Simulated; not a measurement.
# GaH2 (doublet): from Hartree-Fock to the top rungs at distance Ga1–H2 = 2.605 Å, aug-cc-pVDZ

How much of the correlation energy of GaH2 (doublet) does each wave-function method recover here?

Computed with an electronic-structure code, Gaussian basis. Level: aug-cc-pVDZ, core rule «outside noble gas», up to 14 orbitals frozen.

The runs, in order: UHF; CCSD(T) on ROHF; CCSD(T) on UHF; BCCD(T) on ROHF; CISD; CCSDT(Q) on ROHF; CCSDT(Q) on UHF; CASSCF and MRCISD+Q, 3 electrons in 3 orbitals; CASSCF and NEVPT2, 3 electrons in 3 orbitals; CASSCF and MRCISD+Q, 5 electrons in 6 orbitals; CASSCF and NEVPT2, 5 electrons in 6 orbitals; Full CI.

17 further runs of the same task are left out: 5 for a known fault of the program, 10 that didn't finish, 2 set aside as unsound or not needed.

## (1) The system

The geometry derives from a PBE0/def2-TZVP stationary point (not a proven minimum). One bond is set to the value named and the two fragments are kept rigid. No spin-orbit coupling is included. The filled d shell of Ga may be among the frozen orbitals whatever the setting's name suggests; the logs give the count.

3 atoms, charge 0, spin multiplicity 2.

Atoms are counted from 1 here; the program's logs count them from 0.

Bond lengths: Ga1–H3 1.593 Å.

In the tables R marks a restricted open-shell determinant and U an unrestricted one; 'pair' is the active space of 3 electrons in 3 orbitals; 'valence' is the active space of 5 electrons in 6 orbitals; energies count from the table's Hartree-Fock row.

## (2) UHF

Contents of in.yaml:

```yaml
crystal:
  periodic: [false, false, false]
  atoms:
    - {symbol: Ga, position_ang: [0.000000, -0.029286, 0.012338]}
    - {symbol: H, position_ang: [0.000000, 1.264048, -2.248925]}
    - {symbol: H, position_ang: [0.000000, 0.761788, 1.395450]}
basis:
  gaussian: {orbitals: aug-cc-pVDZ}
magnetization: {spin_polarized: true, initial_magnetization: 1}
hamiltonian: {xc: hf}
output: {orbitals: {seedname: orbitals}}
```

On the command line:

```bash
> dft run in.yaml --threads 1 --pin off --events-out ev --progress --plain --max-ram 2393MiB
```

The program printed:

```text
Functional definition: HF
  name "HF"
  cite "Fock, Z. Phys. 61, 126 (1930) doi:10.1007/BF01340294"
  parent pbe
  exchange = exact_x
  correlation = 0
576 factors; integrals over basis functions are off by at most 5.2e-4 eV
mean field evaluation 1: about -52360.6427 eV, gradient 6.6e0 eV
mean field evaluation 2: about -52360.6433 eV, gradient 6.6e0 eV
mean field evaluation 4: about -52361.7086 eV, gradient 2.1e0 eV
mean field evaluation 8: about -52362.0730 eV, gradient 2.9e-1 eV
mean field evaluation 16: about -52356.4733 eV, gradient 9.8e0 eV
mean field evaluation 32: about -52358.1504 eV, gradient 6.7e0 eV
mean field -52362.07934306 eV, -1924.2709235655 hartree, gradient 1.8e-5 eV, S^2 0.968455; 2 other end points of the search recorded, 0 dependent functions left out
reference -52362.07934306 eV, -1924.2709235655 hartree; 17, 16 occupied and 37, 38 virtual orbitals, 576 factors
Total energy: -52362.07934306 eV, -1924.2709235655 hartree
```

It took 0.93 s on 1 thread of AMD EPYC 9R45, shared host.

From the report: ⟨S²⟩ of the determinant 0.968 (pure doublet: 0.75).

## (3) CCSD(T) on ROHF

Edit in.yaml of step 2 so:

```diff
@@ -8,4 +8,4 @@
   gaussian: {orbitals: aug-cc-pVDZ}
-magnetization: {spin_polarized: true, initial_magnetization: 1}
-hamiltonian: {xc: hf}
-output: {orbitals: {seedname: orbitals}}
+magnetization: {spin_polarized: false, initial_magnetization: 1}
+correlation: {method: ccsd_t, electrons: outside_noble_gas}
+output: {forces: true}
```

Launched as before.

The program printed, cut to the lines that bear on the results:

```text
Functional definition: HF
  name "HF"
  cite "Fock, Z. Phys. 61, 126 (1930) doi:10.1007/BF01340294"
  parent pbe
[...]
576 factors; integrals over basis functions are off by at most 5.2e-4 eV
[...]
mean field -52361.82159887 eV, -1924.2614516410 hartree, gradient 1.3e-6 eV, S^2 0.750000; 3 other end points of the search recorded, 0 dependent functions left out
[...]
determinant -52361.82159887 eV, -1924.2614516410 hartree, with singles and doubles -52364.08413209 eV, -1924.3445982033 hartree
determinant -52358.81049653 eV, -1924.1507956710 hartree, with singles and doubles -52362.21796724 eV, -1924.2760179100 hartree
14 core orbitals not correlated: weight in the atoms' cores, before any rotation towards them, 0.999 or more for the frozen orbitals, at most 0.001 for the correlated occupied ones
reference -52361.82159887 eV, -1924.2614516410 hartree; 3, 2 occupied and 37, 38 virtual orbitals, 576 factors
second order -1.51068915 eV of doubles, -0.03705404 eV of singles
cycle   1  -2.25163955 eV  change   -6.9e-2 eV  update   3.2e-2
[...]
cycle  16  -2.31423367 eV  change    2.1e-6 eV  update   1.3e-6
perturbative correction -0.04935836 eV, -0.0018138864 hartree
[...]
Total energy: -52364.18519091 eV, -1924.3483120462 hartree
Atom 0 at     0.000000    -0.029286     0.012338 Å, force    -0.000000     0.068135    -1.546514 eV/Å
Atom 1 at     0.000000     1.264048    -2.248925 Å, force     0.000000    -0.481169     0.867905 eV/Å
Atom 2 at     0.000000     0.761788     1.395450 Å, force    -0.000000     0.413034     0.678609 eV/Å
Dipole moment:     0.000000    -0.152092     0.218468 e Å
```

Wall time 4.1 s (1 thread of AMD EPYC 9R45, shared host).

From the report: correlation -2.3636 eV; T1 0.104; largest double amplitude 0.07.

## (4) CCSD(T) on UHF

Edit in.yaml of step 3 so:

```diff
@@ -8,3 +8,3 @@
   gaussian: {orbitals: aug-cc-pVDZ}
-magnetization: {spin_polarized: false, initial_magnetization: 1}
+magnetization: {spin_polarized: true, initial_magnetization: 1}
 correlation: {method: ccsd_t, electrons: outside_noble_gas}
```

Same command.

The program printed, cut to the lines that bear on the results:

```text
Functional definition: HF
  name "HF"
  cite "Fock, Z. Phys. 61, 126 (1930) doi:10.1007/BF01340294"
  parent pbe
[...]
576 factors; integrals over basis functions are off by at most 5.2e-4 eV
[...]
mean field -52362.07934306 eV, -1924.2709235655 hartree, gradient 2.0e-6 eV, S^2 0.968456; 9 other end points of the search recorded, 0 dependent functions left out
determinant -52362.07934306 eV, -1924.2709235655 hartree, with singles and doubles -52364.13900240 eV, -1924.3466146500 hartree
determinant -52360.66357805 eV, -1924.2188951608 hartree, with singles and doubles -52362.18690657 eV, -1924.2748764515 hartree
determinant -52360.05754253 eV, -1924.1966237661 hartree, with singles and doubles -52361.89081282 eV, -1924.2639952068 hartree
determinant -52359.99069991 eV, -1924.1941673452 hartree, with singles and doubles -52362.03455592 eV, -1924.2692776682 hartree
[...]
14 core orbitals not correlated: weight in the atoms' cores, before any rotation towards them, 0.999 or more for the frozen orbitals, at most 0.001 for the correlated occupied ones
reference -52362.07934306 eV, -1924.2709235655 hartree; 3, 2 occupied and 37, 38 virtual orbitals, 576 factors
second order -1.35588216 eV of doubles, -0.00000000 eV of singles
cycle   1  -2.04479194 eV  change   -6.1e-2 eV  update   1.9e-2
[...]
cycle  17  -2.06790253 eV  change    8.0e-7 eV  update   3.3e-7
perturbative correction -0.04284432 eV, -0.0015744997 hartree
[...]
Total energy: -52364.19008992 eV, -1924.3484920816 hartree
Atom 0 at     0.000000    -0.029286     0.012338 Å, force     0.000000     0.076199    -1.548378 eV/Å
Atom 1 at     0.000000     1.264048    -2.248925 Å, force     0.000000    -0.485759     0.876070 eV/Å
Atom 2 at     0.000000     0.761788     1.395450 Å, force    -0.000000     0.409560     0.672308 eV/Å
Dipole moment:     0.000000    -0.154443     0.220988 e Å
```

It took 5.5 s on 1 thread of AMD EPYC 9R45, shared host.

From the report: ⟨S²⟩ of the determinant 0.968 (pure doublet: 0.75); correlation -2.1107 eV; T1 0.055; largest double amplitude 0.06.

## (5) BCCD(T) on ROHF

Edit in.yaml of step 4 so:

```diff
@@ -8,4 +8,3 @@
   gaussian: {orbitals: aug-cc-pVDZ}
-magnetization: {spin_polarized: true, initial_magnetization: 1}
-correlation: {method: ccsd_t, electrons: outside_noble_gas}
-output: {forces: true}
+magnetization: {spin_polarized: false, initial_magnetization: 1}
+correlation: {method: bccd_t, electrons: outside_noble_gas}
```

Launched as before.

The program printed, cut to the lines that bear on the results:

```text
Functional definition: HF
  name "HF"
  cite "Fock, Z. Phys. 61, 126 (1930) doi:10.1007/BF01340294"
  parent pbe
[...]
576 factors; integrals over basis functions are off by at most 5.2e-4 eV
[...]
mean field -52361.82159887 eV, -1924.2614516410 hartree, gradient 1.3e-6 eV, S^2 0.750000; 3 other end points of the search recorded, 0 dependent functions left out
[...]
determinant -52361.82159887 eV, -1924.2614516410 hartree, with singles and doubles -52364.08413209 eV, -1924.3445982033 hartree
determinant -52358.81049653 eV, -1924.1507956710 hartree, with singles and doubles -52362.21796724 eV, -1924.2760179100 hartree
14 core orbitals not correlated: weight in the atoms' cores, before any rotation towards them, 0.999 or more for the frozen orbitals, at most 0.001 for the correlated occupied ones
reference -52361.82159887 eV, -1924.2614516410 hartree; 3, 2 occupied and 37, 38 virtual orbitals, 576 factors
second order -1.51068915 eV of doubles, -0.03705404 eV of singles
cycle   1  -2.30739070 eV  change   -1.3e-1 eV  update   4.0e-2
[...]
cycle  15  -2.31464157 eV  change    2.3e-6 eV  update   4.1e-6
perturbative correction -0.05121894 eV, -0.0018822612 hartree
Total energy: -52364.18745938 eV, -1924.3483954110 hartree
```

Run time: 3.3 s. Hardware: 1 thread of AMD EPYC 9R45, shared host.

From the report: correlation -2.3659 eV; largest double amplitude 0.06.

## (6) CISD

Edit in.yaml of step 5 so:

```diff
@@ -9,2 +9,2 @@
 magnetization: {spin_polarized: false, initial_magnetization: 1}
-correlation: {method: bccd_t, electrons: outside_noble_gas}
+correlation: {active_space: {ras: {orbitals: [2, 1, 37], electrons: 5, max_holes: 2, max_particles: 2}, fixed_orbitals: true}}
```

Same command.

The program printed:

```text
Functional definition: HF
  name "HF"
  cite "Fock, Z. Phys. 61, 126 (1930) doi:10.1007/BF01340294"
  parent pbe
  exchange = exact_x
  correlation = 0
576 factors; integrals over basis functions are off by at most 5.2e-4 eV
mean field evaluation 1: about -52360.5835 eV, gradient 7.3e0 eV
mean field evaluation 2: about -52360.5841 eV, gradient 7.3e0 eV
mean field evaluation 4: about -52361.3312 eV, gradient 1.2e0 eV
mean field evaluation 8: about -52361.3123 eV, gradient 4.3e-1 eV
mean field evaluation 16: about -52361.8216 eV, gradient 1.3e-6 eV
mean field evaluation 32: about -52361.8216 eV, gradient 2.6e-6 eV
mean field -52361.82159887 eV, -1924.2614516410 hartree, gradient 1.3e-6 eV, S^2 0.750000; 1 other end points of the search recorded, 0 dependent functions left out
reference -52361.82159887 eV, -1924.2614516410 hartree; 17, 16 occupied and 37, 38 virtual orbitals, 576 factors
state -52364.02064564 eV, -1924.3422651194 hartree
Total energy: -52364.02064564 eV, -1924.3422651194 hartree
```

Run time: 1.1 s. Hardware: 1 thread of AMD EPYC 9R45, shared host.

From the report: 8,934 determinants.

## (7) CCSDT(Q) on ROHF

Edit in.yaml of step 6 so:

```diff
@@ -9,2 +9,2 @@
 magnetization: {spin_polarized: false, initial_magnetization: 1}
-correlation: {active_space: {ras: {orbitals: [2, 1, 37], electrons: 5, max_holes: 2, max_particles: 2}, fixed_orbitals: true}}
+correlation: {method: ccsdt_q, electrons: outside_noble_gas}
```

Same command.

The program printed, cut to the lines that bear on the results:

```text
Functional definition: HF
  name "HF"
  cite "Fock, Z. Phys. 61, 126 (1930) doi:10.1007/BF01340294"
  parent pbe
[...]
962 factors; integrals over basis functions are off by at most 2.6e-7 eV
[...]
mean field -52361.82164137 eV, -1924.2614532028 hartree, gradient 1.3e-6 eV, S^2 0.750000; 3 other end points of the search recorded, 0 dependent functions left out
[...]
determinant -52361.82164137 eV, -1924.2614532028 hartree, with singles and doubles -52364.08418065 eV, -1924.3445999879 hartree
determinant -52358.81053559 eV, -1924.1507971064 hartree, with singles and doubles -52362.21802588 eV, -1924.2760200649 hartree
14 core orbitals not correlated: weight in the atoms' cores, before any rotation towards them, 0.999 or more for the frozen orbitals, at most 0.001 for the correlated occupied ones
reference -52361.82164137 eV, -1924.2614532028 hartree; 3, 2 occupied and 37, 38 virtual orbitals, 962 factors
second order -1.51069525 eV of doubles, -0.03705395 eV of singles
cycle   1  -1.94862106 eV  change   -4.0e-1 eV  update   7.7e-2
[...]
cycle  23  -2.38980702 eV  change   -1.5e-7 eV  update   7.9e-8
perturbative correction -0.00177597 eV, -0.0000652655 hartree
Total energy: -52364.21322435 eV, -1924.3493422565 hartree
```

Wall time 12 s (1 thread of AMD EPYC 9R45, shared host).

From the report: correlation -2.3916 eV; T1 0.113; largest double amplitude 0.09.

## (8) CCSDT(Q) on UHF

Edit in.yaml of step 7 so:

```diff
@@ -8,3 +8,3 @@
   gaussian: {orbitals: aug-cc-pVDZ}
-magnetization: {spin_polarized: false, initial_magnetization: 1}
+magnetization: {spin_polarized: true, initial_magnetization: 1}
 correlation: {method: ccsdt_q, electrons: outside_noble_gas}
```

Launched as before.

The program printed, cut to the lines that bear on the results:

```text
Functional definition: HF
  name "HF"
  cite "Fock, Z. Phys. 61, 126 (1930) doi:10.1007/BF01340294"
  parent pbe
[...]
962 factors; integrals over basis functions are off by at most 2.6e-7 eV
[...]
mean field -52362.07938492 eV, -1924.2709251038 hartree, gradient 1.9e-6 eV, S^2 0.968455; 9 other end points of the search recorded, 0 dependent functions left out
determinant -52362.07938492 eV, -1924.2709251038 hartree, with singles and doubles -52364.13905024 eV, -1924.3466164082 hartree
determinant -52360.66361894 eV, -1924.2188966636 hartree, with singles and doubles -52362.18695058 eV, -1924.2748780686 hartree
determinant -52360.05758538 eV, -1924.1966253412 hartree, with singles and doubles -52361.89085760 eV, -1924.2639968524 hartree
determinant -52359.99074296 eV, -1924.1941689275 hartree, with singles and doubles -52362.03457663 eV, -1924.2692784293 hartree
determinant -52359.70587213 eV, -1924.1837001174 hartree, with singles and doubles -52361.42208580 eV, -1924.2467698064 hartree
determinant -52358.94206267 eV, -1924.1556306377 hartree, with singles and doubles -52362.19030704 eV, -1924.2750014163 hartree
14 core orbitals not correlated: weight in the atoms' cores, before any rotation towards them, 0.999 or more for the frozen orbitals, at most 0.001 for the correlated occupied ones
reference -52362.07938492 eV, -1924.2709251038 hartree; 3, 2 occupied and 37, 38 virtual orbitals, 962 factors
second order -1.35588851 eV of doubles, -0.00000000 eV of singles
cycle   1  -1.71778115 eV  change   -3.6e-1 eV  update   6.9e-2
[...]
cycle  24  -2.13490875 eV  change    3.0e-8 eV  update   4.5e-7
perturbative correction -0.00151662 eV, -0.0000557349 hartree
Total energy: -52364.21581030 eV, -1924.3494372882 hartree
```

It took 9 s on 1 thread of AMD EPYC 9R45, shared host.

From the report: ⟨S²⟩ of the determinant 0.968 (pure doublet: 0.75); correlation -2.1364 eV; T1 0.060; largest double amplitude 0.07.

(Continued in part 2 of 2.)
